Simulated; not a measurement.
# SiAsH₂ (quartet): from a generated start to a stationary point

Where does this start of SiAsH₂ (quartet) end when it is relaxed?

Program: an electronic-structure code, Gaussian basis. Level of theory: UKS PBE0/def2-TZVP. These are calculated values, not measurements.

### 1 Starting geometry

4 atoms, charge 0, spin multiplicity 4.

Atoms are counted from 1 here; the program's logs count them from 0.

Bond lengths: As2–H3 1.506 Å, As2–H4 1.510 Å. Angles: H3–As2–H4 88.6°.

The start was built by rule and, where that kept it together, relaxed with GFN2-xTB. Sticks and bond lists go by distance. No spin-orbit coupling is included. 

### 2 Relaxation

in.yaml reads:

```yaml
crystal:
  periodic: [false, false, false]
  atoms:
    - {symbol: Si, position_ang: [-1.886695, 0.953103, -0.000870]}
    - {symbol: As, position_ang: [0.664955, -0.363259, 0.000444]}
    - {symbol: H, position_ang: [0.999298, 1.105222, -0.007629]}
    - {symbol: H, position_ang: [2.145044, -0.661208, -0.001134]}
basis:
  gaussian: {orbitals: def2-TZVP}
magnetization: {spin_polarized: true, initial_magnetization: 3}
hamiltonian: {xc: pbe0}
relax: {f_tol: 0.004, max_steps: 80}
```

Started as:

```console
dft run in.yaml --threads 1 --pin off --events-out ev --progress --plain --max-ram 2176MiB
```

The program printed, shortened:

```text
Functional definition: PBE0
  name "PBE0"
  cite "Adamo & Barone, J. Chem. Phys. 110, 6158 (1999) doi:10.1063/1.478522"
  cite "Perdew, Burke & Ernzerhof, Phys. Rev. Lett. 77, 3865 (1996) doi:10.1103/PhysRevLett.77.3865"
  parent pbe
[...]
779 factors; their error is unknown
[...]
mean field -68736.32859130 eV, -2526.0134845733 hartree, gradient 1.1e-5 eV, S^2 3.762159; 4 other end points of the search recorded, 0 dependent functions left out
[...]
reference -68736.32861693 eV, -2526.0134855153 hartree; 26, 23 occupied and 71, 74 virtual orbitals, 779 factors
relax step   1: F+E_penalty+E_count = -68736.32859130 eV  Δ(F+E_penalty+E_count) = +0.000e0 eV  max|allowed force component| = 3.335e-1 eV/Å  Δτ_max = 0.0000 Å  (136 SCF iters, accepted)
[...]
relax step   5: F+E_penalty+E_count = -68736.69654560 eV  Δ(F+E_penalty+E_count) = -1.273e-1 eV  max|allowed force component| = 3.627e-1 eV/Å  Δτ_max = 0.2000 Å  (43 SCF iters, accepted)
[...]
relax step   9: F+E_penalty+E_count = -68736.78230225 eV  Δ(F+E_penalty+E_count) = -2.497e-3 eV  max|allowed force component| = 1.059e-1 eV/Å  Δτ_max = 0.0346 Å  (37 SCF iters, accepted)
[...]
relax step  13: F+E_penalty+E_count = -68737.24776457 eV  Δ(F+E_penalty+E_count) = -6.448e-2 eV  max|allowed force component| = 8.699e-1 eV/Å  Δτ_max = 0.1939 Å  (35 SCF iters, accepted)
[...]
relax step  16: F+E_penalty+E_count = -68737.28442936 eV  Δ(F+E_penalty+E_count) = -8.996e-5 eV  max|allowed force component| = 5.771e-3 eV/Å  Δτ_max = 0.0033 Å  (37 SCF iters, accepted)
[...]
relax step  17: F+E_penalty+E_count = -68737.28443240 eV  Δ(F+E_penalty+E_count) = -3.043e-6 eV  max|allowed force component| = 2.196e-4 eV/Å  Δτ_max = 0.0006 Å  (37 SCF iters, accepted)
779 factors; their error is unknown
[...]
mean field -68737.28443240 eV, -2526.0486110859 hartree, gradient 1.5e-5 eV, S^2 3.756304; 1 other end points of the search recorded, 0 dependent functions left out
[...]
reference -68737.28445821 eV, -2526.0486120344 hartree; 26, 23 occupied and 71, 74 virtual orbitals, 779 factors
Total energy: -68737.28445821 eV, -2526.0486120344 hartree
Atom 0 at    -1.502588     0.362595    -0.210813 Å, force     0.000208     0.000040     0.000030 eV/Å
Atom 1 at     0.753100     0.254029     0.661581 Å, force     0.000035    -0.000095    -0.000220 eV/Å
Atom 2 at     1.395223     1.301011    -0.246927 Å, force    -0.000174    -0.000156     0.000061 eV/Å
Atom 3 at     1.276866    -0.883778    -0.213030 Å, force    -0.000069     0.000211     0.000128 eV/Å
Dipole moment:     0.301171    -0.015702     0.038907 e Å
```

Wall time 95 s (1 thread of Arm Neoverse V1, shared host); peak memory 0.32 GiB.

Relaxation path:

```tsv
step	energy from step 1 (eV)	largest force component (eV/Å)
1	0.0000	0.3335
2	-0.0737	0.3287
3	-0.1619	0.6761
4	-0.2406	0.6889
5	-0.3680	0.3627
6	-0.4475	0.1444
7	-0.4504	0.0931
8	-0.4512	0.0028
9	-0.4537	0.1059
10	-0.5409	0.3757
11	-0.7143	0.5583
12	-0.8547	0.8043
13	-0.9192	0.8699
14	-0.9554	0.0460
15	-0.9557	0.0173
16	-0.9558	0.0058
17	-0.9558	0.0002
```

The force was under the threshold of 0.004 eV/Å already at step 8, but the program went on to step 17.

Bonds that changed most:

```tsv
bond	before (Å)	after (Å)	change (Å)
Si1–As2	2.871	2.421	-0.450
As2–H3	1.506	1.528	+0.022
As2–H4	1.510	1.528	+0.018
```

Mulliken charges at the end point, from the report:

```tsv
atom	value (e)
Si1	-0.15
As2	-0.03
H3	0.09
H4	0.09
```

At the end: Bond lengths: Si1–As2 2.421 Å, As2–H3 1.528 Å, As2–H4 1.528 Å. Angles: Si1–As2–H3 98.4°, Si1–As2–H4 98.4°, H3–As2–H4 91.5°.

### 3 Summary of results

| quantity | value |
| --- | --- |
| steps | 17 |
| energy gained | 0.956 eV |
| shift from the start (rms) | 0.757 Å |
| total energy | -68737.2845 eV |
| dipole moment | 1.46 D |
| ⟨S²⟩ | 3.756 |

In words: By distance, Si1–As2 formed. Si1–As2 went from 2.871 to 2.421 Å. No vibrations were run, so this is a stationary point, not a proven minimum, and this spin need not be the ground state's.
